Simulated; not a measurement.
# SiGeH6 (singlet): PBE, r2SCAN, B97M-V over a scan of the distance Ge1–H5 along a hydrogen transfer, cc-pVDZ

Aim: run SiGeH6 (singlet) with these functionals over a scan of the distance Ge1–H5 along a hydrogen transfer, and hold them against the top wave-function level at the same points.

Method: cc-pVDZ, all electrons in the functionals; program: unnamed code, Gaussian basis.

The runs, in order: PBE, r2SCAN, B97M-V, at 1.427 Å; 1.534 Å; 1.589 Å; 1.644 Å; 1.698 Å; 1.753 Å; 1.808 Å; 1.862 Å; 1.917 Å.

6 further runs of the same task are left out: 6 that didn't finish.

## 1. What is computed

The geometry derives from fragments relaxed apart (PBE0/def2-TZVP) and kept rigid, so it is no stationary point. A hydrogen atom is moved between rigid fragments. No spin-orbit coupling is included. The filled d shell of Ge may be among the frozen orbitals whatever the setting's name suggests; the logs give the count.

8 atoms, charge 0, spin multiplicity 1.

Atoms are counted from 1 here; the program's logs count them from 0.

Bond lengths: Ge1–H2 1.534 Å, Ge1–H3 1.534 Å, Ge1–H4 1.534 Å, Ge1–H5 1.534 Å, Si6–H7 1.526 Å, Si6–H8 1.526 Å. Angles: H2–Ge1–H3 109.5°, H2–Ge1–H4 109.5°, H2–Ge1–H5 109.5°, H3–Ge1–H4 109.5°, H3–Ge1–H5 109.5°, H4–Ge1–H5 109.5°, H7–Si6–H8 91.2°.

No dispersion term is added; B97M-V holds VV10 nonlocal correlation.

The geometry shown and the zero of energy belong to the point 1.534 Å. The yardstick, UCCSD(T), and other wave-function levels (R restricted, U unrestricted, valence and pair active spaces) come from earlier runs.

## 2. PBE, 1.427 Å

in.yaml reads:

```yaml
crystal:
  periodic: [false, false, false]
  atoms:
    - {symbol: Ge, position_ang: [-0.956947, 0.016507, 0.000000]}
    - {symbol: H, position_ang: [-1.468397, 1.463106, 0.000001]}
    - {symbol: H, position_ang: [-1.468396, -0.706793, 1.252791]}
    - {symbol: H, position_ang: [-1.468397, -0.706793, -1.252792]}
    - {symbol: H, position_ang: [0.470053, 0.016507, 0.000000]}
    - {symbol: Si, position_ang: [2.400053, 0.016507, 0.000000]}
    - {symbol: H, position_ang: [3.012234, -0.857778, 1.090012]}
    - {symbol: H, position_ang: [3.012233, -0.857777, -1.090013]}
basis:
  gaussian: {orbitals: cc-pVDZ}
magnetization: {spin_polarized: true, initial_magnetization: 0}
hamiltonian: {xc: {name: PBE}}
output: {orbitals: {seedname: orbitals}}
```

Launch:

```console
dft run in.yaml --threads 1 --pin off --events-out ev --progress --plain --max-ram 2393MiB
```

The log of the run (excerpt; [...] marks lines left out):

```text
Functional definition: PBE
  name "PBE"
  cite "Perdew, Burke & Ernzerhof, Phys. Rev. Lett. 77, 3865 (1996) doi:10.1103/PhysRevLett.77.3865"
  parent pbe
[...]
961 factors; their error is unknown
[...]
mean field -64476.27580364 eV, -2369.4594321942 hartree, gradient 1.4e-5 eV, S^2 0.000000; 1 other end points of the search recorded, 0 dependent functions left out
reference -64476.27584339 eV, -2369.4594336551 hartree; 26, 26 occupied and 49, 49 virtual orbitals, 961 factors
Total energy: -64476.27584339 eV, -2369.4594336551 hartree
```

It took 3.3 s on 1 thread of AMD EPYC 7R43, shared host.

From the report: ⟨S²⟩ of the determinant 0.000 (pure singlet: 0.00).

## 3. PBE, 1.534 Å

in.yaml reads:

```yaml
crystal:
  periodic: [false, false, false]
  atoms:
    - {symbol: Ge, position_ang: [-0.957960, 0.016507, 0.000000]}
    - {symbol: H, position_ang: [-1.469410, 1.463106, 0.000001]}
    - {symbol: H, position_ang: [-1.469410, -0.706793, 1.252791]}
    - {symbol: H, position_ang: [-1.469410, -0.706793, -1.252792]}
    - {symbol: H, position_ang: [0.576390, 0.016507, 0.000000]}
    - {symbol: Si, position_ang: [2.399040, 0.016507, 0.000000]}
    - {symbol: H, position_ang: [3.011220, -0.857778, 1.090012]}
    - {symbol: H, position_ang: [3.011220, -0.857777, -1.090013]}
basis:
  gaussian: {orbitals: cc-pVDZ}
magnetization: {spin_polarized: true, initial_magnetization: 0}
hamiltonian: {xc: {name: PBE}}
output: {orbitals: {seedname: orbitals}}
```

Same command.

The log of the run (excerpt; [...] marks lines left out):

```text
Functional definition: PBE
  name "PBE"
  cite "Perdew, Burke & Ernzerhof, Phys. Rev. Lett. 77, 3865 (1996) doi:10.1103/PhysRevLett.77.3865"
  parent pbe
[...]
961 factors; their error is unknown
[...]
mean field -64476.49160008 eV, -2369.4673625674 hartree, gradient 1.4e-5 eV, S^2 0.000000; 1 other end points of the search recorded, 0 dependent functions left out
reference -64476.49163975 eV, -2369.4673640249 hartree; 26, 26 occupied and 49, 49 virtual orbitals, 961 factors
Total energy: -64476.49163975 eV, -2369.4673640249 hartree
```

Run time: 3.1 s. Hardware: 1 thread of AMD EPYC 7R43, shared host.

From the report: ⟨S²⟩ of the determinant 0.000 (pure singlet: 0.00).

## 4. PBE, 1.589 Å

in.yaml reads:

```yaml
crystal:
  periodic: [false, false, false]
  atoms:
    - {symbol: Ge, position_ang: [-0.958476, 0.016507, 0.000000]}
    - {symbol: H, position_ang: [-1.469926, 1.463106, 0.000001]}
    - {symbol: H, position_ang: [-1.469926, -0.706793, 1.252791]}
    - {symbol: H, position_ang: [-1.469926, -0.706793, -1.252792]}
    - {symbol: H, position_ang: [0.630524, 0.016507, 0.000000]}
    - {symbol: Si, position_ang: [2.398524, 0.016507, 0.000000]}
    - {symbol: H, position_ang: [3.010704, -0.857778, 1.090012]}
    - {symbol: H, position_ang: [3.010704, -0.857777, -1.090013]}
basis:
  gaussian: {orbitals: cc-pVDZ}
magnetization: {spin_polarized: true, initial_magnetization: 0}
hamiltonian: {xc: {name: PBE}}
output: {orbitals: {seedname: orbitals}}
```

Same command.

The log of the run (excerpt; [...] marks lines left out):

```text
Functional definition: PBE
  name "PBE"
  cite "Perdew, Burke & Ernzerhof, Phys. Rev. Lett. 77, 3865 (1996) doi:10.1103/PhysRevLett.77.3865"
  parent pbe
[...]
961 factors; their error is unknown
[...]
mean field -64476.52807408 eV, -2369.4687029619 hartree, gradient 1.4e-5 eV, S^2 0.000000; 1 other end points of the search recorded, 0 dependent functions left out
reference -64476.52811370 eV, -2369.4687044182 hartree; 26, 26 occupied and 49, 49 virtual orbitals, 961 factors
Total energy: -64476.52811370 eV, -2369.4687044182 hartree
```

It took 2.8 s on 1 thread of AMD EPYC 7R43, shared host.

From the report: ⟨S²⟩ of the determinant 0.000 (pure singlet: 0.00).

From 1.534 Å: -0.036 eV.

## 5. PBE, 1.644 Å

in.yaml reads:

```yaml
crystal:
  periodic: [false, false, false]
  atoms:
    - {symbol: Ge, position_ang: [-0.958995, 0.016507, 0.000000]}
    - {symbol: H, position_ang: [-1.470445, 1.463106, 0.000001]}
    - {symbol: H, position_ang: [-1.470445, -0.706793, 1.252791]}
    - {symbol: H, position_ang: [-1.470445, -0.706793, -1.252792]}
    - {symbol: H, position_ang: [0.685005, 0.016507, 0.000000]}
    - {symbol: Si, position_ang: [2.398005, 0.016507, 0.000000]}
    - {symbol: H, position_ang: [3.010185, -0.857778, 1.090012]}
    - {symbol: H, position_ang: [3.010185, -0.857777, -1.090013]}
basis:
  gaussian: {orbitals: cc-pVDZ}
magnetization: {spin_polarized: true, initial_magnetization: 0}
hamiltonian: {xc: {name: PBE}}
output: {orbitals: {seedname: orbitals}}
```

Launched as before.

The log of the run (excerpt; [...] marks lines left out):

```text
Functional definition: PBE
  name "PBE"
  cite "Perdew, Burke & Ernzerhof, Phys. Rev. Lett. 77, 3865 (1996) doi:10.1103/PhysRevLett.77.3865"
  parent pbe
[...]
961 factors; their error is unknown
[...]
mean field -64476.52745671 eV, -2369.4686802742 hartree, gradient 1.8e-5 eV, S^2 0.000000; 1 other end points of the search recorded, 0 dependent functions left out
reference -64476.52749632 eV, -2369.4686817296 hartree; 26, 26 occupied and 49, 49 virtual orbitals, 961 factors
Total energy: -64476.52749632 eV, -2369.4686817296 hartree
```

Wall time 2.7 s (1 thread of AMD EPYC 7R43, shared host).

From the report: ⟨S²⟩ of the determinant 0.000 (pure singlet: 0.00).

From 1.534 Å: -0.036 eV.

## 6. PBE, 1.698 Å

in.yaml reads:

```yaml
crystal:
  periodic: [false, false, false]
  atoms:
    - {symbol: Ge, position_ang: [-0.959505, 0.016507, 0.000000]}
    - {symbol: H, position_ang: [-1.470955, 1.463106, 0.000001]}
    - {symbol: H, position_ang: [-1.470955, -0.706793, 1.252791]}
    - {symbol: H, position_ang: [-1.470955, -0.706793, -1.252792]}
    - {symbol: H, position_ang: [0.738495, 0.016507, 0.000000]}
    - {symbol: Si, position_ang: [2.397495, 0.016507, 0.000000]}
    - {symbol: H, position_ang: [3.009675, -0.857778, 1.090012]}
    - {symbol: H, position_ang: [3.009675, -0.857777, -1.090013]}
basis:
  gaussian: {orbitals: cc-pVDZ}
magnetization: {spin_polarized: true, initial_magnetization: 0}
hamiltonian: {xc: {name: PBE}}
output: {orbitals: {seedname: orbitals}}
```

Launched as before.

The log of the run (excerpt; [...] marks lines left out):

```text
Functional definition: PBE
  name "PBE"
  cite "Perdew, Burke & Ernzerhof, Phys. Rev. Lett. 77, 3865 (1996) doi:10.1103/PhysRevLett.77.3865"
  parent pbe
[...]
961 factors; their error is unknown
[...]
mean field -64476.49560218 eV, -2369.4675096417 hartree, gradient 2.2e-5 eV, S^2 0.000000; 2 other end points of the search recorded, 0 dependent functions left out
reference -64476.49564177 eV, -2369.4675110965 hartree; 26, 26 occupied and 49, 49 virtual orbitals, 961 factors
Total energy: -64476.49564177 eV, -2369.4675110965 hartree
```

It took 4.3 s on 1 thread of AMD EPYC 7R43, shared host.

From the report: ⟨S²⟩ of the determinant 0.000 (pure singlet: 0.00).

From 1.534 Å: -0.004 eV.

## 7. PBE, 1.753 Å

in.yaml reads:

```yaml
crystal:
  periodic: [false, false, false]
  atoms:
    - {symbol: Ge, position_ang: [-0.960024, 0.016507, 0.000000]}
    - {symbol: H, position_ang: [-1.471474, 1.463106, 0.000001]}
    - {symbol: H, position_ang: [-1.471474, -0.706793, 1.252791]}
    - {symbol: H, position_ang: [-1.471474, -0.706793, -1.252792]}
    - {symbol: H, position_ang: [0.792976, 0.016507, 0.000000]}
    - {symbol: Si, position_ang: [2.396976, 0.016507, 0.000000]}
    - {symbol: H, position_ang: [3.009156, -0.857778, 1.090012]}
    - {symbol: H, position_ang: [3.009156, -0.857777, -1.090013]}
basis:
  gaussian: {orbitals: cc-pVDZ}
magnetization: {spin_polarized: true, initial_magnetization: 0}
hamiltonian: {xc: {name: PBE}}
output: {orbitals: {seedname: orbitals}}
```

Same command.

The log of the run (excerpt; [...] marks lines left out):

```text
Functional definition: PBE
  name "PBE"
  cite "Perdew, Burke & Ernzerhof, Phys. Rev. Lett. 77, 3865 (1996) doi:10.1103/PhysRevLett.77.3865"
  parent pbe
[...]
961 factors; their error is unknown
[...]
mean field -64476.43331506 eV, -2369.4652206321 hartree, gradient 9.7e-6 eV, S^2 0.000000; 2 other end points of the search recorded, 0 dependent functions left out
reference -64476.43335463 eV, -2369.4652220865 hartree; 26, 26 occupied and 49, 49 virtual orbitals, 961 factors
Total energy: -64476.43335463 eV, -2369.4652220865 hartree
```

Run time: 5.5 s. Hardware: 1 thread of AMD EPYC 7R43, shared host.

From the report: ⟨S²⟩ of the determinant 0.000 (pure singlet: 0.00).

From 1.534 Å: +0.058 eV.

## 8. PBE, 1.808 Å

in.yaml reads:

```yaml
crystal:
  periodic: [false, false, false]
  atoms:
    - {symbol: Ge, position_ang: [-0.960543, 0.016507, 0.000000]}
    - {symbol: H, position_ang: [-1.471993, 1.463106, 0.000001]}
    - {symbol: H, position_ang: [-1.471993, -0.706793, 1.252791]}
    - {symbol: H, position_ang: [-1.471993, -0.706793, -1.252792]}
    - {symbol: H, position_ang: [0.847457, 0.016507, 0.000000]}
    - {symbol: Si, position_ang: [2.396457, 0.016507, 0.000000]}
    - {symbol: H, position_ang: [3.008637, -0.857778, 1.090012]}
    - {symbol: H, position_ang: [3.008637, -0.857777, -1.090013]}
basis:
  gaussian: {orbitals: cc-pVDZ}
magnetization: {spin_polarized: true, initial_magnetization: 0}
hamiltonian: {xc: {name: PBE}}
output: {orbitals: {seedname: orbitals}}
```

Same command.

The log of the run (excerpt; [...] marks lines left out):

```text
Functional definition: PBE
  name "PBE"
  cite "Perdew, Burke & Ernzerhof, Phys. Rev. Lett. 77, 3865 (1996) doi:10.1103/PhysRevLett.77.3865"
  parent pbe
[...]
961 factors; their error is unknown
[...]
mean field -64476.33958829 eV, -2369.4617762370 hartree, gradient 6.4e-6 eV, S^2 0.000000; 2 other end points of the search recorded, 0 dependent functions left out
reference -64476.33962786 eV, -2369.4617776910 hartree; 26, 26 occupied and 49, 49 virtual orbitals, 961 factors
Total energy: -64476.33962786 eV, -2369.4617776910 hartree
```

It took 5 s on 1 thread of AMD EPYC 7R43, shared host.

From the report: ⟨S²⟩ of the determinant 0.000 (pure singlet: 0.00).

From 1.534 Å: +0.152 eV.

## 9. PBE, 1.862 Å

in.yaml reads:

```yaml
crystal:
  periodic: [false, false, false]
  atoms:
    - {symbol: Ge, position_ang: [-0.961053, 0.016507, 0.000000]}
    - {symbol: H, position_ang: [-1.472503, 1.463106, 0.000001]}
    - {symbol: H, position_ang: [-1.472503, -0.706793, 1.252791]}
    - {symbol: H, position_ang: [-1.472503, -0.706793, -1.252792]}
    - {symbol: H, position_ang: [0.900947, 0.016507, 0.000000]}
    - {symbol: Si, position_ang: [2.395947, 0.016507, 0.000000]}
    - {symbol: H, position_ang: [3.008127, -0.857778, 1.090012]}
    - {symbol: H, position_ang: [3.008127, -0.857777, -1.090013]}
basis:
  gaussian: {orbitals: cc-pVDZ}
magnetization: {spin_polarized: true, initial_magnetization: 0}
hamiltonian: {xc: {name: PBE}}
output: {orbitals: {seedname: orbitals}}
```

Launched as before.

The log of the run (excerpt; [...] marks lines left out):

```text
Functional definition: PBE
  name "PBE"
  cite "Perdew, Burke & Ernzerhof, Phys. Rev. Lett. 77, 3865 (1996) doi:10.1103/PhysRevLett.77.3865"
  parent pbe
[...]
961 factors; their error is unknown
[...]
mean field -64476.21241233 eV, -2369.4571026068 hartree, gradient 1.7e-6 eV, S^2 0.000000; 2 other end points of the search recorded, 0 dependent functions left out
reference -64476.21245189 eV, -2369.4571040606 hartree; 26, 26 occupied and 49, 49 virtual orbitals, 961 factors
Total energy: -64476.21245189 eV, -2369.4571040606 hartree
```

Wall time 7.5 s (1 thread of AMD EPYC 7R43, shared host).

From the report: ⟨S²⟩ of the determinant 0.000 (pure singlet: 0.00).

From 1.534 Å: +0.279 eV.

## 10. PBE, 1.917 Å

in.yaml reads:

```yaml
crystal:
  periodic: [false, false, false]
  atoms:
    - {symbol: Ge, position_ang: [-0.961572, 0.016507, 0.000000]}
    - {symbol: H, position_ang: [-1.473022, 1.463106, 0.000001]}
    - {symbol: H, position_ang: [-1.473022, -0.706793, 1.252791]}
    - {symbol: H, position_ang: [-1.473022, -0.706793, -1.252792]}
    - {symbol: H, position_ang: [0.955428, 0.016507, 0.000000]}
    - {symbol: Si, position_ang: [2.395428, 0.016507, 0.000000]}
    - {symbol: H, position_ang: [3.007608, -0.857778, 1.090012]}
    - {symbol: H, position_ang: [3.007608, -0.857777, -1.090013]}
basis:
  gaussian: {orbitals: cc-pVDZ}
magnetization: {spin_polarized: true, initial_magnetization: 0}
hamiltonian: {xc: {name: PBE}}
output: {orbitals: {seedname: orbitals}}
```

The command is unchanged.

The log of the run (excerpt; [...] marks lines left out):

```text
Functional definition: PBE
  name "PBE"
  cite "Perdew, Burke & Ernzerhof, Phys. Rev. Lett. 77, 3865 (1996) doi:10.1103/PhysRevLett.77.3865"
  parent pbe
[...]
961 factors; their error is unknown
[...]
mean field -64476.03899067 eV, -2369.4507294781 hartree, gradient 2.5e-6 eV, S^2 0.000000; 2 other end points of the search recorded, 0 dependent functions left out
reference -64476.03903022 eV, -2369.4507309316 hartree; 26, 26 occupied and 49, 49 virtual orbitals, 961 factors
Total energy: -64476.03903022 eV, -2369.4507309316 hartree
```

Run time: 9.5 s. Hardware: 1 thread of AMD EPYC 7R43, shared host.

From the report: ⟨S²⟩ of the determinant 0.000 (pure singlet: 0.00).

From 1.534 Å: +0.453 eV.

## 11. r2SCAN, 1.427 Å

in.yaml reads:

```yaml
crystal:
  periodic: [false, false, false]
  atoms:
    - {symbol: Ge, position_ang: [-0.956947, 0.016507, 0.000000]}
    - {symbol: H, position_ang: [-1.468397, 1.463106, 0.000001]}
    - {symbol: H, position_ang: [-1.468396, -0.706793, 1.252791]}
    - {symbol: H, position_ang: [-1.468397, -0.706793, -1.252792]}
    - {symbol: H, position_ang: [0.470053, 0.016507, 0.000000]}
    - {symbol: Si, position_ang: [2.400053, 0.016507, 0.000000]}
    - {symbol: H, position_ang: [3.012234, -0.857778, 1.090012]}
    - {symbol: H, position_ang: [3.012233, -0.857777, -1.090013]}
basis:
  gaussian: {orbitals: cc-pVDZ}
magnetization: {spin_polarized: true, initial_magnetization: 0}
hamiltonian: {xc: {name: r2SCAN}}
```

The command is unchanged.

The log of the run (excerpt; [...] marks lines left out):

```text
Functional definition: r2SCAN
  name "r2SCAN"
  cite "Furness, Kaplan, Ning, Perdew & Sun, J. Phys. Chem. Lett. 11, 8208 (2020) doi:10.1021/acs.jpclett.0c02405"
  cite "Furness, Kaplan, Ning, Perdew & Sun, J. Phys. Chem. Lett. 11, 9248 (2020) doi:10.1021/acs.jpclett.0c03077"
  parent r2scan
[...]
961 factors; their error is unknown
[...]
mean field -64488.15148195 eV, -2369.8958553225 hartree, gradient 3.3e-6 eV, S^2 0.000000; 1 other end points of the search recorded, 0 dependent functions left out
reference -64488.15149457 eV, -2369.8958557865 hartree; 26, 26 occupied and 49, 49 virtual orbitals, 961 factors
Total energy: -64488.15149457 eV, -2369.8958557865 hartree
```

Run time: 14 s. Hardware: 1 thread of AMD EPYC 7R43, shared host.

From the report: ⟨S²⟩ of the determinant 0.000 (pure singlet: 0.00).

## 12. r2SCAN, 1.534 Å

in.yaml reads:

```yaml
crystal:
  periodic: [false, false, false]
  atoms:
    - {symbol: Ge, position_ang: [-0.957960, 0.016507, 0.000000]}
    - {symbol: H, position_ang: [-1.469410, 1.463106, 0.000001]}
    - {symbol: H, position_ang: [-1.469410, -0.706793, 1.252791]}
    - {symbol: H, position_ang: [-1.469410, -0.706793, -1.252792]}
    - {symbol: H, position_ang: [0.576390, 0.016507, 0.000000]}
    - {symbol: Si, position_ang: [2.399040, 0.016507, 0.000000]}
    - {symbol: H, position_ang: [3.011220, -0.857778, 1.090012]}
    - {symbol: H, position_ang: [3.011220, -0.857777, -1.090013]}
basis:
  gaussian: {orbitals: cc-pVDZ}
magnetization: {spin_polarized: true, initial_magnetization: 0}
hamiltonian: {xc: {name: r2SCAN}}
output: {forces: true}
```

Same command.

The log of the run (excerpt; [...] marks lines left out):

```text
Functional definition: r2SCAN
  name "r2SCAN"
  cite "Furness, Kaplan, Ning, Perdew & Sun, J. Phys. Chem. Lett. 11, 8208 (2020) doi:10.1021/acs.jpclett.0c02405"
  cite "Furness, Kaplan, Ning, Perdew & Sun, J. Phys. Chem. Lett. 11, 9248 (2020) doi:10.1021/acs.jpclett.0c03077"
  parent r2scan
[...]
961 factors; their error is unknown
[...]
Atom 4 at     0.576390     0.016507     0.000000 Å, force     0.842419    -0.056209    -0.000000 eV/Å
Atom 5 at     2.399040     0.016507     0.000000 Å, force     1.401259     1.212031    -0.000000 eV/Å
Atom 6 at     3.011220    -0.857778     1.090012 Å, force    -0.427876    -0.365723     0.231301 eV/Å
Atom 7 at     3.011220    -0.857777    -1.090013 Å, force    -0.427876    -0.365723    -0.231301 eV/Å
Dipole moment:    -0.388092    -0.049847     0.000000 e Å
```

Run time: 13 s. Hardware: 1 thread of AMD EPYC 7R43, shared host.

From the report: ⟨S²⟩ of the determinant 0.000 (pure singlet: 0.00).

## 13. r2SCAN, 1.589 Å

in.yaml reads:

```yaml
crystal:
  periodic: [false, false, false]
  atoms:
    - {symbol: Ge, position_ang: [-0.958476, 0.016507, 0.000000]}
    - {symbol: H, position_ang: [-1.469926, 1.463106, 0.000001]}
    - {symbol: H, position_ang: [-1.469926, -0.706793, 1.252791]}
    - {symbol: H, position_ang: [-1.469926, -0.706793, -1.252792]}
    - {symbol: H, position_ang: [0.630524, 0.016507, 0.000000]}
    - {symbol: Si, position_ang: [2.398524, 0.016507, 0.000000]}
    - {symbol: H, position_ang: [3.010704, -0.857778, 1.090012]}
    - {symbol: H, position_ang: [3.010704, -0.857777, -1.090013]}
basis:
  gaussian: {orbitals: cc-pVDZ}
magnetization: {spin_polarized: true, initial_magnetization: 0}
hamiltonian: {xc: {name: r2SCAN}}
output: {forces: true}
```

Same command.

The log of the run (excerpt; [...] marks lines left out):

```text
Functional definition: r2SCAN
  name "r2SCAN"
  cite "Furness, Kaplan, Ning, Perdew & Sun, J. Phys. Chem. Lett. 11, 8208 (2020) doi:10.1021/acs.jpclett.0c02405"
  cite "Furness, Kaplan, Ning, Perdew & Sun, J. Phys. Chem. Lett. 11, 9248 (2020) doi:10.1021/acs.jpclett.0c03077"
  parent r2scan
[...]
961 factors; their error is unknown
[...]
Atom 4 at     0.630524     0.016507     0.000000 Å, force     0.105738     0.000885     0.000000 eV/Å
Atom 5 at     2.398524     0.016507     0.000000 Å, force     1.524859     1.148830    -0.000000 eV/Å
Atom 6 at     3.010704    -0.857778     1.090012 Å, force    -0.451761    -0.341064     0.234689 eV/Å
Atom 7 at     3.010704    -0.857777    -1.090013 Å, force    -0.451761    -0.341064    -0.234689 eV/Å
Dipole moment:    -0.408464    -0.042620     0.000000 e Å
```

Run time: 14 s. Hardware: 1 thread of AMD EPYC 7R43, shared host.

From the report: ⟨S²⟩ of the determinant 0.000 (pure singlet: 0.00).

From 1.534 Å: -0.025 eV.

## 14. r2SCAN, 1.644 Å

in.yaml reads:

```yaml
crystal:
  periodic: [false, false, false]
  atoms:
    - {symbol: Ge, position_ang: [-0.958995, 0.016507, 0.000000]}
    - {symbol: H, position_ang: [-1.470445, 1.463106, 0.000001]}
    - {symbol: H, position_ang: [-1.470445, -0.706793, 1.252791]}
    - {symbol: H, position_ang: [-1.470445, -0.706793, -1.252792]}
    - {symbol: H, position_ang: [0.685005, 0.016507, 0.000000]}
    - {symbol: Si, position_ang: [2.398005, 0.016507, 0.000000]}
    - {symbol: H, position_ang: [3.010185, -0.857778, 1.090012]}
    - {symbol: H, position_ang: [3.010185, -0.857777, -1.090013]}
basis:
  gaussian: {orbitals: cc-pVDZ}
magnetization: {spin_polarized: true, initial_magnetization: 0}
hamiltonian: {xc: {name: r2SCAN}}
output: {forces: true}
```

Launched as before.

The log of the run (excerpt; [...] marks lines left out):

```text
Functional definition: r2SCAN
  name "r2SCAN"
  cite "Furness, Kaplan, Ning, Perdew & Sun, J. Phys. Chem. Lett. 11, 8208 (2020) doi:10.1021/acs.jpclett.0c02405"
  cite "Furness, Kaplan, Ning, Perdew & Sun, J. Phys. Chem. Lett. 11, 9248 (2020) doi:10.1021/acs.jpclett.0c03077"
  parent r2scan
[...]
961 factors; their error is unknown
[...]
Atom 4 at     0.685005     0.016507     0.000000 Å, force    -0.507052     0.071435    -0.000000 eV/Å
Atom 5 at     2.398005     0.016507     0.000000 Å, force     1.697720     1.059191    -0.000000 eV/Å
Atom 6 at     3.010185    -0.857778     1.090012 Å, force    -0.471517    -0.309690     0.237452 eV/Å
Atom 7 at     3.010185    -0.857777    -1.090013 Å, force    -0.471517    -0.309690    -0.237452 eV/Å
Dipole moment:    -0.423674    -0.033610     0.000000 e Å
```

Wall time 20 s (1 thread of AMD EPYC 7R43, shared host).

From the report: ⟨S²⟩ of the determinant 0.000 (pure singlet: 0.00).

From 1.534 Å: -0.014 eV.

[end of part 1 of 3]
